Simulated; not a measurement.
# SrTiO3: the cell at several levels of theory

Aim: relax the known phase of SrTiO3 (Pm-3m) with 5 atoms a cell with PBE, r2SCAN, PBEsol and LDA and see how far the functionals disagree on the cell.

Program: an electronic-structure code. PAW datasets, plane waves, zero pressure. Calculated at 0 K for a non-magnetic cell.

## 1. The structure to begin with

Space group Pm-3m (No. 221), cubic; a = 3.905 Å in the conventional setting, 11.91 Å³ an atom. Around Sr lie 12 O at 2.76 Å; around Ti lie 6 O at 1.95 Å; around O lie 2 Ti at 1.95 Å and 4 Sr at 2.76 Å.

Coordinates:

```
Sr Ti O
1.0
     3.90528    0.00000    0.00000
     0.00000    3.90528    0.00000
     0.00000    0.00000    3.90528
Sr Ti O
1 1 3
Direct
  0.50000 0.50000 0.50000
  0.00000 0.00000 0.00000
  0.50000 0.00000 0.00000
  0.00000 0.50000 0.00000
  0.00000 0.00000 0.50000
```

## 2. PBE: cell and atoms

Input file input.yaml:

```yaml
crystal:
  lattice:
    - [3.90528, 0.0, 0.0]
    - [0.0, 3.90528, 0.0]
    - [0.0, 0.0, 3.90528]
  atoms:
    - { symbol: Sr, position: [0.5, 0.5, 0.5] }
    - { symbol: Ti, position: [0.0, 0.0, 0.0] }
    - { symbol: O, position: [0.5, 0.0, 0.0] }
    - { symbol: O, position: [0.0, 0.5, 0.0] }
    - { symbol: O, position: [0.0, 0.0, 0.5] }
kpoints:
  mp_grid: { grid: [6, 6, 6] }
hamiltonian:
  xc: pbe
scf:
  occupations: { method: fermi_dirac, width: 0.02 }
relax:
  f_tol: 0.005
  cell: {}
```

The run is started by

```sh
$ dft run input.yaml --threads 4 --pin off --max-ram 9216MiB --backend cpu --events-out ev --progress --plain --runs-dir out
```

The runs that follow: Relaxation with r2SCAN; Relaxation with PBEsol; Relaxing with LDA.

**Question.** What will these runs give? Wanted: for each run, a; volume; space group; SCF geometries.

**Answer**, as computed:

```
 level  a (Å)  volume (Å³/atom)  space group  SCF geometries
   PBE  3.936            12.199        Pm-3m               6
r2SCAN  3.907            11.926        Pm-3m               4
PBEsol  3.891            11.783        Pm-3m               6
   LDA  3.854            11.451        Pm-3m               6
```

The first relaxation changed the volume by +2.4 % from the start. LDA gives the smallest cell and PBE the largest; they differ by 6.5 % in volume, a mean of 2.1 % in length. A measured a is 3.9052 Å (300 K; ceramic; “Glass-like thermal conductivity in SrTiO3 thermoelectrics induced by A-site vacancies”, 2014, arxiv:1411.0410); the misses are PBE +0.8 %, r2SCAN +0.0 %, PBEsol -0.4 %, LDA -1.3 %. 2 values of this kind are on record (3.9036 to 3.9052 Å); this one was drawn at random. The calculation is for a static lattice, without the thermal expansion and zero-point motion that a deposited cell holds.

**Sources of the measured values.**

“Glass-like thermal conductivity in SrTiO3 thermoelectrics induced by A-site vacancies”, 2014, arxiv:1411.0410 reports, for a ceramic of SrTiO3 at 300 K: lattice constant a 3.9052 ± 0.0001 Å.

Wall time of the runs with 5 atoms in the input: LDA relaxation, 2 s; PBE relaxation, 2.3 s; PBEsol relaxation, 2.4 s; r2SCAN relaxation, 3.2 s. They ran on 4 threads of Intel Xeon 6975P-C (Granite Rapids). Each time covers all that its run computed. The hosts were shared, so the times are rough. The program was a development build.
